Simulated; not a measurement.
# InRh: a two-dimensional strain map, part 2 of 2

This session takes InRh and sets out to strain the cell in the xy plane and along z independently.

DFT PBEsol, scalar-relativistic, plane waves, PAW.

## (17) p = 0.000, q = -0.025

File input.yaml:

```yaml
crystal:
  lattice:
    - [3.196, 0.0, 0.0]
    - [0.0, 3.196, 0.0]
    - [0.0, 0.0, 3.1161]
  atoms:
    - { symbol: In, position: [0.5, 0.5, 0.5] }
    - { symbol: Rh, position: [0.0, 0.0, 0.0] }
basis:
  ecutwfc: 420
kpoints:
  mp_grid: { grid: [16, 16, 16] }
hamiltonian:
  xc: pbesol
scf:
  occupations: { method: gaussian, width: 0.15 }
output:
  forces: true
  stress: true
  eigenvalues: true
```

Launch:

```sh
$ dft run input.yaml --threads 1 --pin off --max-ram 2560MiB --backend cpu --events-out ev --progress --plain --runs-dir out
```

The program printed, cut to the lines that bear on the results:

```text
[...]
SCF converged after 6 iterations
Free energy (F): -11865.016518 eV
[...]
E sigma→0 (E₀):  -11865.010169 eV
Entropy (-TS):   -0.012698 eV (-6.349 meV/atom)
Fermi energy:    18.612194 eV
[...]
--- Forces (eV/Å), atoms counted from 1 ---
  atom   1  In     0.00000000     0.00000000     0.00000000
  atom   2  Rh    -0.00000000     0.00000000     0.00000000
[...]
--- Stress (GPa, compression-positive) ---
        3.223156       0.000000       0.000000
        0.000000       3.223156       0.000000
        0.000000       0.000000       3.984550
  P = ⅓ Tr σ = 3.4770 GPa (34.770 kbar)
--- Band table (eV; the first three rows and the last of 405) ---
  k-point 0: bands = ["-59.5334", "-27.4783", "-27.4783", "-27.4716", "3.5920", "3.6450", "4.1543", "4.1759", "4.1759", "7.9216", "15.0823", "15.1380", "17.3171", "17.4021", "17.4021", "22.9946", "22.9946", "23.7461", "29.7845"]
[...]
```

Wall time 11 s (1 thread of Arm Neoverse V2, shared host); peak memory 0.47 GiB.

## (18) At p = 0.000, q = 0.025

input.yaml, as its differences from that of step 17:

```diff
@@ -4,3 +4,3 @@
     - [0.0, 3.196, 0.0]
-    - [0.0, 0.0, 3.1161]
+    - [0.0, 0.0, 3.2759]
   atoms:
```

Launch:

```sh
$ dft run input.yaml --threads 1 --pin off --max-ram 2560MiB --backend cpu --events-out ev --progress --plain --runs-dir out
```

The program printed, cut to the lines that bear on the results:

```text
Warning: RAYON_NUM_THREADS=1 ignored (pool sized by the plan → 1); use --threads N
[...]
Pseudopotentials: kind: paw
Pseudopotential: In, paw, valence charge 13, recommended cutoff 420 eV (normal), In.paw
Pseudopotential: Rh, paw, valence charge 17, recommended cutoff 420 eV (normal), Rh.paw
Functional definition: PBEsol
[...]
Crystal: 2 atoms, lattice volume = 33.461 Å³
[...]
  atom   2  Rh     0.00000000     0.00000000     0.00000000
[...]
--- Stress (GPa, compression-positive) ---
       -5.313351       0.000000       0.000000
        0.000000      -5.313351       0.000000
        0.000000       0.000000      -4.448714
  P = ⅓ Tr σ = -5.0251 GPa (-50.251 kbar)
--- Band table (eV; the first three rows and the last of 405) ---
  k-point 0: bands = ["-60.5803", "-28.5219", "-28.5219", "-28.5106", "2.6034", "2.6476", "3.0953", "3.0953", "3.1116", "7.1903", "14.1675", "14.2251", "16.2742", "16.2742", "16.3397", "21.5207", "22.2170", "22.2170", "27.9204"]
[...]
```

It took 11 s on 1 thread of Arm Neoverse V2, shared host; peak memory 0.47 GiB.

## (19) p = 0.025, q = -0.050

input.yaml, as its differences from that of step 18:

```diff
@@ -2,5 +2,5 @@
   lattice:
-    - [3.196, 0.0, 0.0]
-    - [0.0, 3.196, 0.0]
-    - [0.0, 0.0, 3.2759]
+    - [3.2759, 0.0, 0.0]
+    - [0.0, 3.2759, 0.0]
+    - [0.0, 0.0, 3.0362]
   atoms:
```

Launch:

```sh
$ dft run input.yaml --threads 1 --pin off --max-ram 2560MiB --backend cpu --events-out ev --progress --plain --runs-dir out
```

The program printed, cut to the lines that bear on the results:

```text
Warning: RAYON_NUM_THREADS=1 ignored (pool sized by the plan → 1); use --threads N
[...]
Pseudopotentials: kind: paw
Pseudopotential: In, paw, valence charge 13, recommended cutoff 420 eV (normal), In.paw
Pseudopotential: Rh, paw, valence charge 17, recommended cutoff 420 eV (normal), Rh.paw
Functional definition: PBEsol
[...]
Crystal: 2 atoms, lattice volume = 32.583 Å³
[...]
  atom   2  Rh     0.00000000     0.00000000     0.00000000
[...]
--- Stress (GPa, compression-positive) ---
       -2.688277      -0.000000      -0.000000
       -0.000000      -2.688277      -0.000000
       -0.000000      -0.000000       3.794517
  P = ⅓ Tr σ = -0.5273 GPa (-5.273 kbar)
--- Band table (eV; the first three rows and the last of 405) ---
  k-point 0: bands = ["-60.0119", "-27.9704", "-27.9704", "-27.9086", "3.0339", "3.2006", "3.6083", "3.6723", "3.6723", "7.5662", "14.6008", "14.7382", "16.7047", "16.9911", "16.9911", "21.9177", "21.9177", "24.1846", "28.3337"]
[...]
```

It took 11 s on 1 thread of Arm Neoverse V2, shared host; peak memory 0.47 GiB.

## (20) At p = 0.025, q = 0.000

input.yaml, as its differences from that of step 19:

```diff
@@ -4,3 +4,3 @@
     - [0.0, 3.2759, 0.0]
-    - [0.0, 0.0, 3.0362]
+    - [0.0, 0.0, 3.196]
   atoms:
```

Launch:

```sh
$ dft run input.yaml --threads 1 --pin off --max-ram 2560MiB --backend cpu --events-out ev --progress --plain --runs-dir out
```

The program printed, cut to the lines that bear on the results:

```text
Warning: RAYON_NUM_THREADS=1 ignored (pool sized by the plan → 1); use --threads N
[...]
Pseudopotentials: kind: paw
Pseudopotential: In, paw, valence charge 13, recommended cutoff 420 eV (normal), In.paw
Pseudopotential: Rh, paw, valence charge 17, recommended cutoff 420 eV (normal), Rh.paw
Functional definition: PBEsol
[...]
Crystal: 2 atoms, lattice volume = 34.298 Å³
[...]
  atom   2  Rh     0.00000000     0.00000000     0.00000000
[...]
--- Stress (GPa, compression-positive) ---
       -8.594648      -0.000000      -0.000000
       -0.000000      -8.594648      -0.000000
       -0.000000      -0.000000      -8.097576
  P = ⅓ Tr σ = -8.4290 GPa (-84.290 kbar)
--- Band table (eV; the first three rows and the last of 405) ---
  k-point 0: bands = ["-61.0755", "-29.0122", "-29.0122", "-29.0100", "2.1231", "2.1690", "2.5775", "2.5932", "2.5932", "6.8439", "13.7394", "13.7875", "15.7352", "15.8108", "15.8108", "21.1522", "21.1522", "21.8500", "27.0649"]
[...]
```

It took 11 s on 1 thread of Arm Neoverse V2, shared host; peak memory 0.48 GiB.

## (21) p = 0.025, q = 0.050

input.yaml, as its differences from that of step 20:

```diff
@@ -4,3 +4,3 @@
     - [0.0, 3.2759, 0.0]
-    - [0.0, 0.0, 3.196]
+    - [0.0, 0.0, 3.3558]
   atoms:
```

Launch:

```sh
$ dft run input.yaml --threads 1 --pin off --max-ram 2560MiB --backend cpu --events-out ev --progress --plain --runs-dir out
```

The program printed, cut to the lines that bear on the results:

```text
[...]
SCF converged after 6 iterations
Free energy (F): -11864.851349 eV
[...]
E sigma→0 (E₀):  -11864.844743 eV
Entropy (-TS):   -0.013211 eV (-6.605 meV/atom)
Fermi energy:    15.861403 eV
[...]
--- Forces (eV/Å), atoms counted from 1 ---
  atom   1  In     0.00000000    -0.00000000     0.00000000
  atom   2  Rh    -0.00000000     0.00000000     0.00000000
[...]
--- Stress (GPa, compression-positive) ---
      -14.163561       0.000000       0.000000
        0.000000     -14.163561       0.000000
        0.000000       0.000000     -13.506875
  P = ⅓ Tr σ = -13.9447 GPa (-139.447 kbar)
--- Band table (eV; the first three rows and the last of 405) ---
  k-point 0: bands = ["-62.0230", "-29.9598", "-29.9598", "-29.9474", "1.2059", "1.2443", "1.6035", "1.6035", "1.6151", "6.1875", "12.9108", "12.9604", "14.7915", "14.7915", "14.8503", "19.8112", "20.4564", "20.4564", "25.3680"]
[...]
```

Run time: 11 s. Hardware: 1 thread of Arm Neoverse V2, shared host; peak memory 0.49 GiB.

## (22) p = 0.050, q = -0.025

input.yaml, as its differences from that of step 21:

```diff
@@ -2,5 +2,5 @@
   lattice:
-    - [3.2759, 0.0, 0.0]
-    - [0.0, 3.2759, 0.0]
-    - [0.0, 0.0, 3.3558]
+    - [3.3558, 0.0, 0.0]
+    - [0.0, 3.3558, 0.0]
+    - [0.0, 0.0, 3.1161]
   atoms:
```

Launch:

```sh
$ dft run input.yaml --threads 1 --pin off --max-ram 2560MiB --backend cpu --events-out ev --progress --plain --runs-dir out
```

The program printed, cut to the lines that bear on the results:

```text
[...]
SCF converged after 6 iterations
Free energy (F): -11864.904037 eV
[...]
E sigma→0 (E₀):  -11864.897100 eV
Entropy (-TS):   -0.013873 eV (-6.936 meV/atom)
Fermi energy:    16.318181 eV
[...]
--- Forces (eV/Å), atoms counted from 1 ---
  atom   1  In     0.00000000     0.00000000     0.00000000
  atom   2  Rh    -0.00000000     0.00000000     0.00000000
[...]
--- Stress (GPa, compression-positive) ---
      -12.696393       0.000000       0.000000
        0.000000     -12.696393       0.000000
        0.000000       0.000000      -7.687918
  P = ⅓ Tr σ = -11.0269 GPa (-110.269 kbar)
--- Band table (eV; the first three rows and the last of 405) ---
  k-point 0: bands = ["-61.5093", "-29.4581", "-29.4581", "-29.4092", "1.6105", "1.7536", "2.0802", "2.1269", "2.1269", "6.5233", "13.3077", "13.4224", "15.1803", "15.4375", "15.4375", "20.1659", "20.1659", "22.2670", "25.7910"]
[...]
```

Run time: 12 s. Hardware: 1 thread of Arm Neoverse V2, shared host; peak memory 0.48 GiB.

## (23) At p = 0.050, q = 0.025

input.yaml, as its differences from that of step 22:

```diff
@@ -4,3 +4,3 @@
     - [0.0, 3.3558, 0.0]
-    - [0.0, 0.0, 3.1161]
+    - [0.0, 0.0, 3.2759]
   atoms:
```

Launch:

```sh
$ dft run input.yaml --threads 1 --pin off --max-ram 2560MiB --backend cpu --events-out ev --progress --plain --runs-dir out
```

The program printed, cut to the lines that bear on the results:

```text
[...]
SCF converged after 6 iterations
Free energy (F): -11864.767631 eV
[...]
E sigma→0 (E₀):  -11864.760216 eV
Entropy (-TS):   -0.014830 eV (-7.415 meV/atom)
Fermi energy:    15.358650 eV
[...]
--- Forces (eV/Å), atoms counted from 1 ---
  atom   1  In     0.00000000    -0.00000000     0.00000000
  atom   2  Rh    -0.00000000     0.00000000     0.00000000
[...]
--- Stress (GPa, compression-positive) ---
      -16.192035       0.000000       0.000000
        0.000000     -16.192035       0.000000
        0.000000       0.000000     -15.844386
  P = ⅓ Tr σ = -16.0762 GPa (-160.762 kbar)
--- Band table (eV; the first three rows and the last of 405) ---
  k-point 0: bands = ["-62.4731", "-30.4048", "-30.4042", "-30.4042", "0.7625", "0.8022", "1.1307", "1.1419", "1.1419", "5.8763", "12.5209", "12.5629", "14.3029", "14.3703", "14.3703", "19.4814", "19.4814", "20.1276", "24.5738"]
[...]
```

Wall time 11 s (1 thread of Arm Neoverse V2, shared host); peak memory 0.49 GiB.

## (24) Point p = -0.025, q = -0.025

input.yaml, as its differences from that of step 23:

```diff
@@ -2,5 +2,5 @@
   lattice:
-    - [3.3558, 0.0, 0.0]
-    - [0.0, 3.3558, 0.0]
-    - [0.0, 0.0, 3.2759]
+    - [3.1161, 0.0, 0.0]
+    - [0.0, 3.1161, 0.0]
+    - [0.0, 0.0, 3.1161]
   atoms:
```

Launch:

```sh
$ dft run input.yaml --threads 1 --pin off --max-ram 2560MiB --backend cpu --events-out ev --progress --plain --runs-dir out
```

The program printed, cut to the lines that bear on the results:

```text
Warning: RAYON_NUM_THREADS=1 ignored (pool sized by the plan → 1); use --threads N
[...]
Pseudopotentials: kind: paw
Pseudopotential: In, paw, valence charge 13, recommended cutoff 420 eV (normal), In.paw
Pseudopotential: Rh, paw, valence charge 17, recommended cutoff 420 eV (normal), Rh.paw
Functional definition: PBEsol
[...]
Crystal: 2 atoms, lattice volume = 30.258 Å³
[...]
  atom   2  Rh    -0.00000000     0.00000000    -0.00000000
[...]
--- Stress (GPa, compression-positive) ---
       14.461503       0.000000       0.000000
       -0.000000      14.461503       0.000000
        0.000000       0.000000      14.461503
  P = ⅓ Tr σ = 14.4615 GPa (144.615 kbar)
--- Band table (eV; the first three rows and the last of 165) ---
  k-point 0: bands = ["-58.4231", "-26.3717", "-26.3717", "-26.3717", "4.6620", "4.6620", "5.2960", "5.2960", "5.2960", "8.7067", "16.0836", "16.0836", "18.5169", "18.5169", "18.5169", "24.5820", "24.5820", "24.5820", "31.9571"]
[...]
```

Wall time 4.4 s (1 thread of Arm Neoverse V2, shared host); peak memory 0.36 GiB.

## (25) At p = -0.025, q = 0.025

input.yaml, as its differences from that of step 24:

```diff
@@ -4,3 +4,3 @@
     - [0.0, 3.1161, 0.0]
-    - [0.0, 0.0, 3.1161]
+    - [0.0, 0.0, 3.2759]
   atoms:
```

Launch:

```sh
$ dft run input.yaml --threads 1 --pin off --max-ram 2560MiB --backend cpu --events-out ev --progress --plain --runs-dir out
```

The program printed, cut to the lines that bear on the results:

```text
[...]
SCF converged after 6 iterations
Free energy (F): -11865.021379 eV
[...]
E sigma→0 (E₀):  -11865.017341 eV
Entropy (-TS):   -0.008076 eV (-4.038 meV/atom)
Fermi energy:    18.576426 eV
[...]
--- Forces (eV/Å), atoms counted from 1 ---
  atom   1  In     0.00000000    -0.00000000     0.00000000
  atom   2  Rh    -0.00000000    -0.00000000     0.00000000
[...]
--- Stress (GPa, compression-positive) ---
        3.325558       0.000000       0.000000
        0.000000       3.325558       0.000000
        0.000000       0.000000       3.980091
  P = ⅓ Tr σ = 3.5437 GPa (35.437 kbar)
--- Band table (eV; the first three rows and the last of 405) ---
  k-point 0: bands = ["-59.5170", "-27.4589", "-27.4589", "-27.4578", "3.5748", "3.6673", "4.1661", "4.1661", "4.2046", "7.9283", "15.0652", "15.1681", "17.3483", "17.3483", "17.4957", "22.3089", "23.7516", "23.7516", "29.3584"]
[...]
```

Wall time 11 s (1 thread of Arm Neoverse V2, shared host); peak memory 0.47 GiB.

## (26) p = 0.025, q = -0.025

input.yaml, as its differences from that of step 25:

```diff
@@ -2,5 +2,5 @@
   lattice:
-    - [3.1161, 0.0, 0.0]
-    - [0.0, 3.1161, 0.0]
-    - [0.0, 0.0, 3.2759]
+    - [3.2759, 0.0, 0.0]
+    - [0.0, 3.2759, 0.0]
+    - [0.0, 0.0, 3.1161]
   atoms:
@@ -20 +20,5 @@
   eigenvalues: true
+  write_density: true
+  write_potential: true
+  elf: true
+  volumetric_format: npy
```

Launch:

```sh
$ dft run input.yaml --threads 1 --pin off --max-ram 2560MiB --backend cpu --events-out ev --progress --plain --runs-dir out
```

The program printed, cut to the lines that bear on the results:

```text
[...]
SCF converged after 6 iterations
Free energy (F): -11865.001302 eV
[...]
E sigma→0 (E₀):  -11864.994687 eV
Entropy (-TS):   -0.013231 eV (-6.615 meV/atom)
Fermi energy:    17.420719 eV
[...]
--- Forces (eV/Å), atoms counted from 1 ---
  atom   1  In     0.00000000    -0.00000000    -0.00000000
  atom   2  Rh     0.00000000     0.00000000     0.00000000
[...]
--- Stress (GPa, compression-positive) ---
       -5.822094      -0.000000      -0.000000
       -0.000000      -5.822094      -0.000000
       -0.000000      -0.000000      -2.861918
  P = ⅓ Tr σ = -4.8354 GPa (-48.354 kbar)
--- Band table (eV; the first three rows and the last of 405) ---
  k-point 0: bands = ["-60.5587", "-28.5053", "-28.5053", "-28.4773", "2.5749", "2.6756", "3.0838", "3.1204", "3.1204", "7.1959", "14.1626", "14.2507", "16.2068", "16.3803", "16.3803", "21.5256", "21.5256", "22.9769", "27.7183"]
[...]
```

It took 15 s on 1 thread of Arm Neoverse V2, shared host; peak memory 0.47 GiB.

Density in a lattice plane of the grid's cell (edges 3.28 and 3.12 Å, at 0.000 of the third edge), which holds Rh.

Ten even steps from ' ' (0.16 e/Å³) to '@' (15.18 e/Å³):
```
@@%%##++--::..                      ..::--++##%%
##**++==::..                          ..::==++**
++==----....                          ....----==
::::::....                              ....::::
....                                          ..
                                                
                                                
                                                
                                                
                                                
                                                
                                                
                                                
                                                
....                                          ..
::::::....                              ....::::
++==----....                          ....----==
##**++==::..                          ..::==++**
@@%%##++--::..                      ..::--++##%%
@@@@##++--::..                      ..::--++##@@
```
Columns run along the first of these edges and rows up along the second, over one cell in 24 and 20 even steps from the bottom left corner. Atoms in the plane (fractional): Rh at (0.00, 0.00).

ELF in the same plane.

Values, 12 rows by 12 columns:
```
0.77 0.75 0.65 0.40 0.23 0.23 0.26 0.23 0.23 0.40 0.65 0.75
0.69 0.65 0.53 0.32 0.22 0.24 0.26 0.24 0.22 0.32 0.53 0.65
0.46 0.42 0.32 0.24 0.23 0.25 0.27 0.25 0.23 0.24 0.32 0.42
0.24 0.23 0.22 0.23 0.25 0.26 0.26 0.26 0.25 0.23 0.22 0.23
0.23 0.24 0.25 0.26 0.26 0.25 0.25 0.25 0.26 0.26 0.25 0.24
0.29 0.29 0.28 0.28 0.27 0.25 0.24 0.25 0.27 0.28 0.28 0.29
0.23 0.24 0.25 0.26 0.26 0.25 0.25 0.25 0.26 0.26 0.25 0.24
0.24 0.23 0.22 0.23 0.25 0.26 0.26 0.26 0.25 0.23 0.22 0.23
0.46 0.42 0.32 0.24 0.23 0.25 0.27 0.25 0.23 0.24 0.32 0.42
0.69 0.65 0.53 0.32 0.22 0.24 0.26 0.24 0.22 0.32 0.53 0.65
0.77 0.75 0.65 0.40 0.23 0.23 0.26 0.23 0.23 0.40 0.65 0.75
0.78 0.76 0.68 0.44 0.23 0.22 0.25 0.22 0.23 0.44 0.68 0.76
```
Columns run along the first of these edges and rows up along the second, over one cell in 12 and 12 even steps from the bottom left corner. Atoms in the plane (fractional): Rh at (0.00, 0.00).

Both are smooth fields of the valence electrons: close to the nuclei they are not physical.

## (27) Point p = 0.025, q = 0.025

input.yaml, as its differences from that of step 26:

```diff
@@ -4,3 +4,3 @@
     - [0.0, 3.2759, 0.0]
-    - [0.0, 0.0, 3.1161]
+    - [0.0, 0.0, 3.2759]
   atoms:
@@ -20,5 +20 @@
   eigenvalues: true
-  write_density: true
-  write_potential: true
-  elf: true
-  volumetric_format: npy
```

Launch:

```sh
$ dft run input.yaml --threads 1 --pin off --max-ram 2560MiB --backend cpu --events-out ev --progress --plain --runs-dir out
```

The program printed, cut to the lines that bear on the results:

```text
[...]
SCF converged after 6 iterations
Free energy (F): -11864.918132 eV
[...]
E sigma→0 (E₀):  -11864.910593 eV
Entropy (-TS):   -0.015079 eV (-7.540 meV/atom)
Fermi energy:    16.388596 eV
[...]
--- Forces (eV/Å), atoms counted from 1 ---
  atom   1  In     0.00000000    -0.00000000    -0.00000000
  atom   2  Rh    -0.00000000     0.00000000     0.00000000
[...]
--- Stress (GPa, compression-positive) ---
      -11.415745       0.000000       0.000000
        0.000000     -11.415745       0.000000
        0.000000       0.000000     -11.415745
  P = ⅓ Tr σ = -11.4157 GPa (-114.157 kbar)
--- Band table (eV; the first three rows and the last of 165) ---
  k-point 0: bands = ["-61.5626", "-29.4971", "-29.4971", "-29.4971", "1.6794", "1.6794", "2.0882", "2.0882", "2.0882", "6.5082", "13.3403", "13.3403", "15.2830", "15.2830", "15.2830", "20.7963", "20.7963", "20.7963", "26.2942"]
[...]
```

It took 4.8 s on 1 thread of Arm Neoverse V2, shared host; peak memory 0.37 GiB.

## (28) Results of the scan

Energy above the undisturbed cell in meV/atom; points alike by symmetry are filled in, and a dash was not computed:

```csv
p \ q,-0.050,-0.025,0.000,0.025,0.050
-0.050,222.9,146.0,86.9,45.4,19.9
-0.025,88.8,45.5,16.8,0.6,-2.8
0.000,22.3,3.0,0.0,7.1,22.9
0.025,11.6,10.6,25.6,52.2,85.6
0.050,45.6,59.3,87.7,127.5,175.2
```

Pressure in GPa:

```csv
p \ q,-0.050,-0.025,0.000,0.025,0.050
-0.050,37.3,28.7,21.3,14.9,9.3
-0.025,21.2,14.5,8.6,3.5,-0.8
0.000,8.9,3.5,-1.1,-5.0,-8.4
0.025,-0.5,-4.8,-8.4,-11.4,-13.9
0.050,-7.6,-11.0,-13.8,-16.1,-17.9
```

## (29) Results

This closing draws on all 2 parts.

| quantity | value |
| --- | --- |
| highest point | 222.9 meV/atom at (p, q) = (-0.050, -0.050) |
| lowest point away from the origin | -2.8 meV/atom at (-0.025, 0.050) |

What this shows: Of the points run, the lowest is (-0.025, 0.050), 2.8 meV/atom below the undisturbed cell, which was taken as given and not relaxed at this level. At |p| = |q| = 0.050, points where p and q have the same sign cost 199.0 meV/atom on average, those of opposite sign 32.7: stretching in the plane is cheaper with a contraction along z.
